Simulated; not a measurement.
# YIr2: candidate structures, part 2 of 4

Aim: relax 2 candidate structures of YIr2 by the same steps and rank them by energy.

DFT PBE, scalar-relativistic, plane waves, PAW. Earlier steps stand in the parts before.

## Step 4: The relaxation (candidate A)

The input, input.yaml:

```yaml
crystal:
  lattice:
    - [0.0, 3.7933113639, 3.7933113639]
    - [3.7933113639, 0.0, 3.7933113639]
    - [3.7933113639, 3.7933113639, 0.0]
  atoms:
    - { symbol: "Y", position: [0.0, 0.0, 0.0] }
    - { symbol: "Y", position: [0.25, 0.25, 0.25] }
    - { symbol: Ir, position: [0.625, 0.625, 0.625] }
    - { symbol: Ir, position: [0.125, 0.625, 0.625] }
    - { symbol: Ir, position: [0.625, 0.625, 0.125] }
    - { symbol: Ir, position: [0.625, 0.125, 0.625] }
basis:
  ecutwfc: 420
kpoints:
  mp_grid: { grid: [8, 8, 8] }
hamiltonian:
  xc: pbe
scf:
  occupations: { method: gaussian, width: 0.1 }
output:
  forces: true
  stress: true
  eigenvalues: true
relax:
  adjacent_minimum: "off"
  f_tol: 0.01
  max_steps: 80
  cell: { stress_tol: 0.05 }
```

Started as:

```bash
> dft run input.yaml --threads 1 --pin off --max-ram 2560MiB --backend cpu --events-out ev --progress --plain --runs-dir out
```

Log:

```text
Warning: RAYON_NUM_THREADS=1 ignored (pool sized by the plan → 1); use --threads N
Engine: dft, x86_64-unknown-linux-gnu
Pseudopotentials: kind: paw
Pseudopotential: Y, paw, valence charge 11, recommended cutoff 420 eV (normal), Y.paw
Pseudopotential: Ir, paw, valence charge 17, recommended cutoff 420 eV (normal), Ir.paw
Functional definition: PBE
  parameter kappa = 0.804
  parameter beta = 0.06672455060314922
  exchange = pbe_x(kappa = kappa, mu = beta*pi^2/3)
  correlation = pbe_c(beta = beta)
Crystal: 6 atoms, lattice volume = 109.166 Å³
Basis set: ecut = 420 eV, 2109 PW (Γ), exchange–correlation on 72×72×72 points (8 copies of the dense FFT grid, shifted against one another)
Bands: 54, of which v1, the nominal top of the filled ones, is band 45 counted from 1 (44 counted from 0)
Symmetry: 48 space group operations
Space group: Fd-3m (ITA 227), of the structure as read, at distance tolerance 4.8e-5 Å
k-points: 29 of 512
Non-local potential: Y, projectors of the file, l = 0: 3, l = 1: 2, l = 2: 2, l = 3: 1
Non-local potential: Ir, projectors of the file, l = 0: 3, l = 1: 2, l = 2: 2, l = 3: 1
PAW form: soft (Blöchl's): semilocal exchange-correlation on the pseudo side does not see the compensation charge
PAW one-centre angular grid: Y, 590 points (default); XC on 64 Gauss nodes
PAW one-centre angular grid: Ir, 590 points (default); XC on 64 Gauss nodes
Initial density: superposition of atomic densities (neutral atoms: chi_scale 0, normalization atom), corrected by the library's trained network
Initial wavefunctions: pseudopotential atomic-orbital guess
Functional: x = pbe(κ = 0.804, μ = 0.2195149727645171), c = pbe(β = 0.06672455060314922)
SCF iter   1: F=—  HF=-55443.404940 eV  |F-HF|=—  |Δ(HF+E_count)|=         —  Δρ=3.69e-3  dr2=8.02e-3  ethr=1.77e-3  ⟨swp⟩=4.4  Hψ=5048  notcnv=0
preconditioner: auto → Kerker (q_TF=auto, 2.642 Å⁻¹)  [metal: Δε(μ)=0.027 eV  Ē_g=9.416 eV  σ=0.100 eV  W_gap=0.15  n_scr=26 (ndim 8)  ℏωp=26.1 eV  f_vac=0.000  D(μ)=2.89/eV (n_scr^D=14)]
SCF iter   2: F=—  HF=-55443.407272 eV  |F-HF|=—  |Δ(HF+E_count)|=   2.33e-3  Δρ=1.98e-3  dr2=2.26e-3  ethr=8.92e-6  ⟨swp⟩=1.9  Hψ=2015  notcnv=0
SCF iter   3: F=—  HF=-55443.407643 eV  |F-HF|=—  |Δ(HF+E_count)|=   3.72e-4  Δρ=2.57e-4  dr2=5.43e-5  ethr=2.52e-6  ⟨swp⟩=2.0  Hψ=2058  notcnv=0
SCF iter   4: F=—  HF=-55443.407637 eV  |F-HF|=—  |Δ(HF+E_count)|=   6.70e-6  Δρ=1.13e-4  dr2=1.61e-5  ethr=6.03e-8  ⟨swp⟩=2.1  Hψ=2580  notcnv=0
SCF iter   5: F=—  HF=-55443.407634 eV  |F-HF|=—  |Δ(HF+E_count)|=   2.48e-6  Δρ=3.30e-5  dr2=1.13e-6  ethr=1.79e-8  ⟨swp⟩=2.2  Hψ=1924  notcnv=0
SCF iter   6: F=-55443.407634 eV  HF=-55443.407634 eV  |F-HF|=4.42e-9  |Δ(HF+E_count)|=   9.32e-8  Δρ=5.09e-6  dr2=3.08e-8  ethr=1.11e-10  ⟨swp⟩=6.3  Hψ=5971  notcnv=0
SCF 1 converged in 6 iterations: F = -55443.407634 eV  dr2 = 3.08e-8
relax step   1: F+E_penalty+E_count = -55443.40763420 eV  Δ(F+E_penalty+E_count) = +0.000e0 eV  max|allowed force component| = 1.002e-17 eV/Å  Δτ_max = 0.0000 Å  P = -0.502 GPa  Ω = 109.166 Å³  (6 SCF iters, dr2 threshold 1.00e-7 eV, accepted)
Crystal: 6 atoms, lattice volume = 108.350 Å³
Basis set: ecut = 420 eV, 2085 PW (Γ), exchange–correlation on 72×72×72 points (8 copies of the dense FFT grid, shifted against one another)
Initial density: handed on by an earlier stage of this run
Initial wavefunctions: those handed on with the density
iter 1 solved again at ethr=4.09e-6 eV; its pass at ethr=3.10e-3 eV (dr2=3.68e-3 eV) is discarded
SCF iter   1: F=—  HF=-55443.407254 eV  |F-HF|=—  |Δ(HF+E_count)|=         —  Δρ=1.18e-3  dr2=3.99e-3  ethr=4.09e-6  ⟨swp⟩=2.9  Hψ=6515  notcnv=0
preconditioner: auto → Kerker (q_TF=auto, 2.645 Å⁻¹)  [metal: Δε(μ)=0.028 eV  Ē_g=9.448 eV  σ=0.100 eV  W_gap=0.15  n_scr=26 (ndim 8)  ℏωp=26.2 eV  f_vac=0.000  D(μ)=2.88/eV (n_scr^D=14)]
SCF iter   2: F=—  HF=-55443.406857 eV  |F-HF|=—  |Δ(HF+E_count)|=   3.97e-4  Δρ=5.91e-4  dr2=1.17e-3  ethr=4.09e-6  ⟨swp⟩=1.0  Hψ=1566  notcnv=0
SCF iter   3: F=—  HF=-55443.406682 eV  |F-HF|=—  |Δ(HF+E_count)|=   1.74e-4  Δρ=1.05e-4  dr2=3.26e-5  ethr=1.29e-6  ⟨swp⟩=1.7  Hψ=1618  notcnv=0
SCF iter   4: F=—  HF=-55443.406672 eV  |F-HF|=—  |Δ(HF+E_count)|=   1.02e-5  Δρ=2.13e-5  dr2=5.72e-7  ethr=3.62e-8  ⟨swp⟩=2.2  Hψ=2064  notcnv=0
iter 5 did not close the SCF: its close was put off for the readings that it lacked (scf_convergence_deferred on its scf_iter line)
SCF iter   5: F=-55443.406672 eV  HF=-55443.406672 eV  |F-HF|=4.22e-9  |Δ(HF+E_count)|=   7.84e-8  Δρ=3.61e-6  dr2=1.37e-8  ethr=6.35e-10  ⟨swp⟩=2.0  Hψ=2147  notcnv=0
SCF iter   6: F=-55443.406672 eV  HF=-55443.406672 eV  |F-HF|=1.46e-10  |Δ(HF+E_count)|=  3.27e-10  Δρ=6.70e-7  dr2=5.21e-10  ethr=1.52e-11  ⟨swp⟩=1.2  Hψ=3916  notcnv=0
SCF 2 converged in 6 iterations: F = -55443.406672 eV  dr2 = 5.21e-10
relax step   2: F+E_penalty+E_count = -55443.40667218 eV  Δ(F+E_penalty+E_count) = +9.620e-4 eV  max|allowed force component| = 3.865e-17 eV/Å  Δτ_max = 0.0000 Å  P = +0.982 GPa  Ω = 108.350 Å³  energy of the carried Pulay correction = +2.325e-4 eV  (6 SCF iters, dr2 threshold 6.00e-7 eV, rejected (line search))
Crystal: 6 atoms, lattice volume = 108.888 Å³
iter 1 solved again at ethr=1.71e-6 eV; its pass at ethr=3.10e-3 eV (dr2=1.54e-3 eV) is discarded
SCF iter   1: F=—  HF=-55443.408410 eV  |F-HF|=—  |Δ(HF+E_count)|=         —  Δρ=7.80e-4  dr2=1.75e-3  ethr=1.71e-6  ⟨swp⟩=2.7  Hψ=6329  notcnv=0
preconditioner: auto → Kerker (q_TF=auto, 2.643 Å⁻¹)  [metal: Δε(μ)=0.055 eV  Ē_g=9.430 eV  σ=0.100 eV  W_gap=0.31  n_scr=26 (ndim 8)  ℏωp=26.1 eV  f_vac=0.000  D(μ)=2.74/eV (n_scr^D=14)]
SCF iter   2: F=—  HF=-55443.408232 eV  |F-HF|=—  |Δ(HF+E_count)|=   1.78e-4  Δρ=3.89e-4  dr2=5.11e-4  ethr=1.71e-6  ⟨swp⟩=1.0  Hψ=1566  notcnv=0
SCF iter   3: F=—  HF=-55443.408153 eV  |F-HF|=—  |Δ(HF+E_count)|=   7.91e-5  Δρ=6.92e-5  dr2=1.42e-5  ethr=5.68e-7  ⟨swp⟩=1.7  Hψ=1618  notcnv=0
SCF iter   4: F=—  HF=-55443.408151 eV  |F-HF|=—  |Δ(HF+E_count)|=   1.38e-6  Δρ=1.42e-5  dr2=2.67e-7  ethr=1.58e-8  ⟨swp⟩=2.2  Hψ=2067  notcnv=0
SCF iter   5: F=—  HF=-55443.408152 eV  |F-HF|=—  |Δ(HF+E_count)|=   6.90e-7  Δρ=2.43e-6  dr2=6.51e-9  ethr=2.96e-10  ⟨swp⟩=2.0  Hψ=2144  notcnv=0
SCF iter   6: F=—  HF=-55443.408152 eV  |F-HF|=—  |Δ(HF+E_count)|=  1.02e-10  Δρ=4.40e-7  dr2=2.16e-10  ethr=7.24e-12  ⟨swp⟩=2.5  Hψ=2147  notcnv=0
SCF iter   7: F=-55443.408152 eV  HF=-55443.408152 eV  |F-HF|=1.46e-11  |Δ(HF+E_count)|=  7.28e-12  Δρ=8.52e-8  dr2=5.68e-12  ethr=1.00e-12  ⟨swp⟩=4.0  Hψ=4882  notcnv=0
SCF 3 converged in 7 iterations: F = -55443.408152 eV  dr2 = 5.68e-12
relax step   3: F+E_penalty+E_count = -55443.40815185 eV  Δ(F+E_penalty+E_count) = -5.177e-4 eV  max|allowed force component| = 2.506e-17 eV/Å  Δτ_max = 0.0000 Å  P = -0.005 GPa  Ω = 108.888 Å³  energy of the carried Pulay correction = +7.880e-5 eV  (7 SCF iters, accepted)
Initial wavefunctions: pseudopotential atomic-orbital guess (no wavefunctions were taken with the density)
iter 1 solved again at ethr=1.35e-7 eV; its pass at ethr=3.10e-3 eV (dr2=1.22e-4 eV) is discarded
SCF iter   1: F=—  HF=-55443.408073 eV  |F-HF|=—  |Δ(HF+E_count)|=         —  Δρ=6.34e-6  dr2=7.80e-9  ethr=1.35e-7  ⟨swp⟩=3.0  Hψ=8515  notcnv=0
eigensolver tolerance schedule: the retry pair's looser diagonalisation over-reported the residual by 15600.66 of it (diagonalisation noise at 2.13 of the residual, at the tolerance the schedule requests for it); recorded, not acted on — ethr = c·dr2/N_el stays at c = 1.0e-1
preconditioner: auto → Kerker (q_TF=auto, 2.643 Å⁻¹)  [metal: Δε(μ)=0.045 eV  Ē_g=9.428 eV  σ=0.100 eV  W_gap=0.25  n_scr=26 (ndim 8)  ℏωp=26.1 eV  f_vac=0.000  D(μ)=2.80/eV (n_scr^D=14)]
SCF iter   2: F=—  HF=-55443.408072 eV  |F-HF|=—  |Δ(HF+E_count)|=   1.56e-6  Δρ=3.20e-6  dr2=1.92e-9  ethr=8.67e-12  ⟨swp⟩=3.0  Hψ=3474  notcnv=0
SCF iter   3: F=—  HF=-55443.408072 eV  |F-HF|=—  |Δ(HF+E_count)|=  1.24e-10  Δρ=5.13e-7  dr2=1.13e-10  ethr=2.14e-12  ⟨swp⟩=2.0  Hψ=2866  notcnv=0
iter 4 did not close the SCF: its close was put off for the readings that it lacked (scf_convergence_deferred on its scf_iter line)
SCF iter   4: F=-55443.408072 eV  HF=-55443.408072 eV  |F-HF|=7.28e-12  |Δ(HF+E_count)|=  7.28e-12  Δρ=1.39e-7  dr2=1.57e-11  ethr=1.00e-12  ⟨swp⟩=1.0  Hψ=1566  notcnv=0
iter 5 did not close the SCF: its close was put off for the readings that it lacked (scf_convergence_deferred on its scf_iter line)
SCF iter   5: F=-55443.408072 eV  HF=-55443.408072 eV  |F-HF|=4.37e-11  |Δ(HF+E_count)|=    0.00e0  Δρ=1.51e-8  dr2=2.11e-13  ethr=1.00e-12  ⟨swp⟩=1.0  Hψ=1566  notcnv=0
iter 6 did not close the SCF: its close was put off for the readings that it lacked (scf_convergence_deferred on its scf_iter line)
SCF iter   6: F=-55443.408072 eV  HF=-55443.408072 eV  |F-HF|=7.28e-12  |Δ(HF+E_count)|=    0.00e0  Δρ=2.89e-9  dr2=1.87e-14  ethr=1.00e-12  ⟨swp⟩=1.0  Hψ=1566  notcnv=0
iter 7 did not close the SCF: its close was put off for the readings that it lacked (scf_convergence_deferred on its scf_iter line)
SCF iter   7: F=-55443.408072 eV  HF=-55443.408072 eV  |F-HF|=2.18e-11  |Δ(HF+E_count)|=    0.00e0  Δρ=9.96e-10  dr2=2.33e-15  ethr=1.00e-12  ⟨swp⟩=1.0  Hψ=1566  notcnv=0
SCF iter   8: F=-55443.408072 eV  HF=-55443.408072 eV  |F-HF|=0.00e0  |Δ(HF+E_count)|=  7.28e-12  Δρ=3.50e-10  dr2=2.39e-16  ethr=1.00e-12  ⟨swp⟩=1.0  Hψ=3248  notcnv=0
SCF 4 converged in 8 iterations: F = -55443.408072 eV  dr2 = 2.39e-16
relax step   4: F+E_penalty+E_count = -55443.40807167 eV  Δ(F+E_penalty+E_count) = +8.018e-5 eV  max|allowed force component| = 1.503e-17 eV/Å  Δτ_max = 0.0000 Å  P = -0.003 GPa  Ω = 108.888 Å³  stress off target by 3.42e-3 GPa  SCF on the basis re-selected at this cell (its energy is not comparable with the rows above)  (8 SCF iters)
basis re-selected at this cell: Δ(F+E_penalty+E_count) = +8.018e-5 eV, ΔP = +0.001 GPa vs the last step (what re-selecting the basis moved, of the pressure what is left beyond the Pulay correction that the steps carried, after the strain that the cell walked since its last selection, with what the two solves' SCF thresholds leave and, on support functions, any second-order correction that the steps lacked; it is no measure of the basis error at this ecutwfc). This SCF's stress stands 3.42e-3 GPa from its target on what of the cell is left free (relax.cell.stress_tol is 5.00e-2 GPa) and its largest allowed force component is 1.50e-17 eV/Å (relax.f_tol is 1.00e-2 eV/Å): within both
SCF converged after 8 iterations
Free energy (F): -55443.408072 eV
Harris-Foulkes:  -55443.408072 eV  (|F-HF|=0.00e0)
Internal energy: -55443.394083 eV  (E = F + TS)
E sigma→0 (E₀):  -55443.401077 eV
Entropy (-TS):   -0.013988 eV (-2.331 meV/atom)
Fermi energy:    18.829248 eV
--- Per-component energies (eV) ---
  E_band       = -777.039162
  E_kinetic    = 3103.862704
  E_local      = -7189.501263  (includes V_loc(G=0)·N_el)
  E_nonlocal   = 392.489160
  E_hartree    = 2776.422840
  E_xc         = -1420.912331
  E_vxc        = -1601.587744  (∫ρ·V_xc dr)
  E_paw        = -42544.863430  (= ΣΔE_a)
  E_vpaw       = -1035.147965  (= ΣTr[D̂ρ^β])
  E_aug_tail   = 0.000264  (compensation charges beyond the density's cutoff)
  E_ewald      = -10560.892028
  E_smearing   = -0.013988  (= −TS)
  E_closure    = 0.000000  (closes the sum)
  Σ components = -55443.408072   (vs F -55443.408072, Δ=0.00e0)
--- Forces (eV/Å), atoms counted from 1 ---
  atom   1  Y     -0.00000000    -0.00000000    -0.00000000
  atom   2  Y      0.00000000     0.00000000     0.00000000
  atom   3  Ir     0.00000000     0.00000000     0.00000000
  atom   4  Ir    -0.00000000    -0.00000000     0.00000000
  atom   5  Ir     0.00000000     0.00000000    -0.00000000
  atom   6  Ir    -0.00000000     0.00000000    -0.00000000
  max |Σ_I F_I| component: 6.94e-18 eV/Å
--- Stress (GPa, compression-positive) ---
       -0.003417       0.000000       0.000000
        0.000000      -0.003417       0.000000
        0.000000       0.000000      -0.003417
  P = ⅓ Tr σ = -0.0034 GPa (-0.034 kbar)
--- Band table (eV; the first three rows and the last of 29) ---
  k-point 0: bands = ["-73.0802", "-73.0272", "-73.0272", "-73.0272", "-30.5881", "-30.1271", "-30.1271", "-30.1271", "-29.9499", "-29.9499", "-29.7249", "-29.7249", "-29.7249", "-29.6899", "-29.6899", "-29.6899", "-23.4639", "-23.3348", "-3.6577", "-3.6577", "-3.6577", "-3.2985", "-3.2985", "-3.2985", "10.0377", "12.6374", "13.1439", "13.1439", "13.1439", "14.5650", "14.5650", "14.8849", "14.8849", "14.8849", "17.8924", "17.8924", "17.8924", "18.1615", "18.1615", "18.2088", "18.2088", "18.2088", "18.2267", "18.2267", "18.8500", "18.8500", "18.8500", "19.9420", "21.0570", "21.0570", "21.0570", "21.5843", "21.5843", "21.5843"]
  k-point 1: bands = ["-73.0787", "-73.0287", "-73.0272", "-73.0272", "-30.5702", "-30.1255", "-30.1195", "-30.1195", "-29.9457", "-29.9457", "-29.7465", "-29.7294", "-29.7294", "-29.6978", "-29.6978", "-29.6899", "-23.4599", "-23.3385", "-3.6620", "-3.6620", "-3.6538", "-3.3059", "-3.2933", "-3.2933", "10.2032", "12.7634", "13.2059", "13.2318", "13.2318", "14.6217", "14.6217", "14.7839", "14.9254", "14.9254", "17.5645", "17.5645", "17.5764", "17.8151", "17.8151", "18.1665", "18.1665", "18.1893", "18.5877", "18.5877", "18.6462", "19.0231", "19.0231", "19.4155", "21.0218", "21.0218", "21.0568", "21.5126", "21.5126", "22.0123"]
  k-point 2: bands = ["-73.0746", "-73.0328", "-73.0272", "-73.0272", "-30.5234", "-30.1194", "-30.1007", "-30.1007", "-29.9312", "-29.9312", "-29.8041", "-29.7533", "-29.7533", "-29.7085", "-29.7085", "-29.6899", "-23.4490", "-23.3485", "-3.6719", "-3.6719", "-3.6525", "-3.3150", "-3.2811", "-3.2811", "10.6518", "13.0656", "13.4284", "13.4550", "13.4550", "14.5458", "14.7799", "14.7799", "15.0839", "15.0839", "16.8320", "17.1279", "17.1279", "17.1875", "17.1875", "17.5377", "18.1431", "18.1553", "18.1553", "18.6127", "18.6127", "19.3037", "19.5482", "19.5482", "20.7107", "20.7107", "21.0566", "21.6072", "21.6072", "22.4460"]
  k-point 28: bands = ["-73.0537", "-73.0537", "-73.0272", "-73.0272", "-30.2857", "-30.2857", "-30.0067", "-30.0067", "-29.9083", "-29.9083", "-29.8612", "-29.8612", "-29.7626", "-29.7626", "-29.7464", "-29.7464", "-23.3978", "-23.3978", "-3.7369", "-3.7369", "-3.4793", "-3.4793", "-3.2221", "-3.2221", "12.7905", "12.7905", "14.3104", "14.3104", "14.7207", "14.7207", "14.7766", "14.7766", "15.3434", "15.3434", "15.6830", "15.6830", "16.1697", "16.1697", "16.4209", "16.4209", "17.3309", "17.3309", "17.4920", "17.4920", "18.8746", "18.8746", "19.7975", "19.7975", "21.1465", "21.1465", "21.4008", "21.4008", "22.8269", "22.8269"]
--- Relaxed structure (3 steps of the walk, 2 accepted, 1 SCFs on fresh bases) ---
  F+E_penalty+E_count = -55443.40807167 eV   max|allowed force component| = 1.503e-17 eV/Å   (the final SCF, on the basis selected at the relaxed cell)
  cell:  # Å, volume = 108.8885 Å³
    - [-5.09537203289559e-35, 3.790099952534923, 3.790099952534923]
    - [3.790099952534923, -2.547686016447795e-35, 3.790099952534923]
    - [3.790099952534923, 3.790099952534923, -7.643058049343386e-35]
  atoms:
    - { symbol: Y, position: [-6.839529882621597e-36, 5.038058862390213e-36, 1.1180689405381015e-35] }
    - { symbol: Y, position: [0.25000000000000006, 0.25000000000000006, 0.25000000000000006] }
    - { symbol: Ir, position: [0.625, 0.625, 0.625] }
    - { symbol: Ir, position: [0.1250000000000001, 0.625, 0.625] }
    - { symbol: Ir, position: [0.625, 0.625, 0.1250000000000001] }
    - { symbol: Ir, position: [0.625, 0.1250000000000001, 0.625] }
```

It took 20 s on 1 thread of Intel Xeon 6975P-C (Granite Rapids), shared host; peak memory 0.48 GiB.

Step by step:

```
step  energy from step 1 (eV/cell)  largest force component (eV/Å)  pressure (GPa)  volume (Å³)
   1                        0.0000                          0.0000           -0.50       109.17
   2                        0.0010                          0.0000            0.98       108.35
   3                       -0.0005                          0.0000            0.00       108.89
   4                       -0.0004                          0.0000            0.00       108.89
```

Step 1 is the start. Step 4 repeats the geometry before it on a plane-wave basis chosen anew for that cell, so its energy need not be comparable with the rows above. Step 2 was tried and not accepted.

Lengths and angles in the start's conventional setting:

|  | before | after | change |
| --- | --- | --- | --- |
| a (Å) | 7.587 | 7.580 | -0.1 % |
| b (Å) | 7.587 | 7.580 | -0.1 % |
| c (Å) | 7.587 | 7.580 | -0.1 % |
| volume (Å³/atom) | 18.19 | 18.15 | -0.3 % |
| shortest distance (Å) | 2.682 | 2.680 | -0.1 % |
| space group (0.01 Å) | Fd-3m | Fd-3m | same |

Forces and stress were held to the start's 48 operations: a distortion of lower symmetry was not tested.

## Step 5: Candidate B: cadmium chloride type (R-3m, No. 166)

Symmetry: R-3m, No. 166, trigonal system. Conventional cell: a = 3.461 Å, b = 3.461 Å, c = 15.679 Å, α = 90.00°, β = 90.00°, γ = 120.00°. Y (site symmetry -3m) has 6 Ir at 2.39 Å as nearest neighbours. Ir (site symmetry 3m) is surrounded by 3 Y at 2.39 Å.

```cif
data_structure
_symmetry_space_group_name_H-M 'P 1'
_symmetry_Int_Tables_number 1
_cell_length_a 5.5951
_cell_length_b 5.5951
_cell_length_c 5.5951
_cell_angle_alpha 36.030
_cell_angle_beta 36.030
_cell_angle_gamma 36.030
_cell_volume 54.21
loop_
_atom_site_label
_atom_site_type_symbol
_atom_site_fract_x
_atom_site_fract_y
_atom_site_fract_z
_atom_site_occupancy
Y1 Y 0.00000 0.00000 0.00000 1
Ir1 Ir 0.75000 0.75000 0.75000 1
Ir2 Ir 0.25000 0.25000 0.25000 1
```

## Step 6: Probe: one point at the start (candidate B)

The input, input.yaml:

```yaml
crystal:
  lattice:
    - [1.730379529, 0.9990350869, 5.226188831]
    - [-1.730379529, 0.9990350869, 5.226188831]
    - [0.0, -1.9980701738, 5.226188831]
  atoms:
    - { symbol: "Y", position: [0.0, 0.0, 0.0] }
    - { symbol: Ir, position: [0.75, 0.75, 0.75] }
    - { symbol: Ir, position: [0.25, 0.25, 0.25] }
basis:
  ecutwfc: 420
kpoints:
  mp_grid: { grid: [6, 6, 6] }
hamiltonian:
  xc: pbe
scf:
  occupations: { method: gaussian, width: 0.1 }
  lower_state_search: "off"
output:
  forces: true
  stress: true
  eigenvalues: true
```

Started as:

```bash
> dft run input.yaml --threads 1 --pin off --max-ram 2560MiB --backend cpu --events-out ev --progress --plain --runs-dir out
```

Log, shortened:

```text
[...]
SCF converged after 7 iterations
Free energy (F): -27712.422235 eV
[...]
E sigma→0 (E₀):  -27712.412101 eV
Entropy (-TS):   -0.020269 eV (-6.756 meV/atom)
Fermi energy:    17.578009 eV
[...]
--- Forces (eV/Å), atoms counted from 1 ---
  atom   1  Y      0.00000000    -0.00000000     0.00000000
  atom   2  Ir     0.00000000    -0.00000000     8.09538999
  atom   3  Ir    -0.00000000     0.00000000    -8.09538999
[...]
--- Stress (GPa, compression-positive) ---
       51.081800      -0.000000       0.000000
       -0.000000      51.081800      -0.000000
        0.000000      -0.000000      36.876018
  P = ⅓ Tr σ = 46.3465 GPa (463.465 kbar)
--- Band table (eV; the first three rows and the last of 32) ---
[... band rows left out ...]
[...]
```

Run time: 1.1 s. Hardware: 1 thread of Intel Xeon 6975P-C (Granite Rapids), shared host; peak memory 0.37 GiB.

From the probe: pressure 46.3 GPa, largest force 8.10 eV/Å, gap on this mesh none (metal). Stress or forces are large, so a loose relaxation on a coarse mesh comes first.

(Part 2 of 4 ends here.)
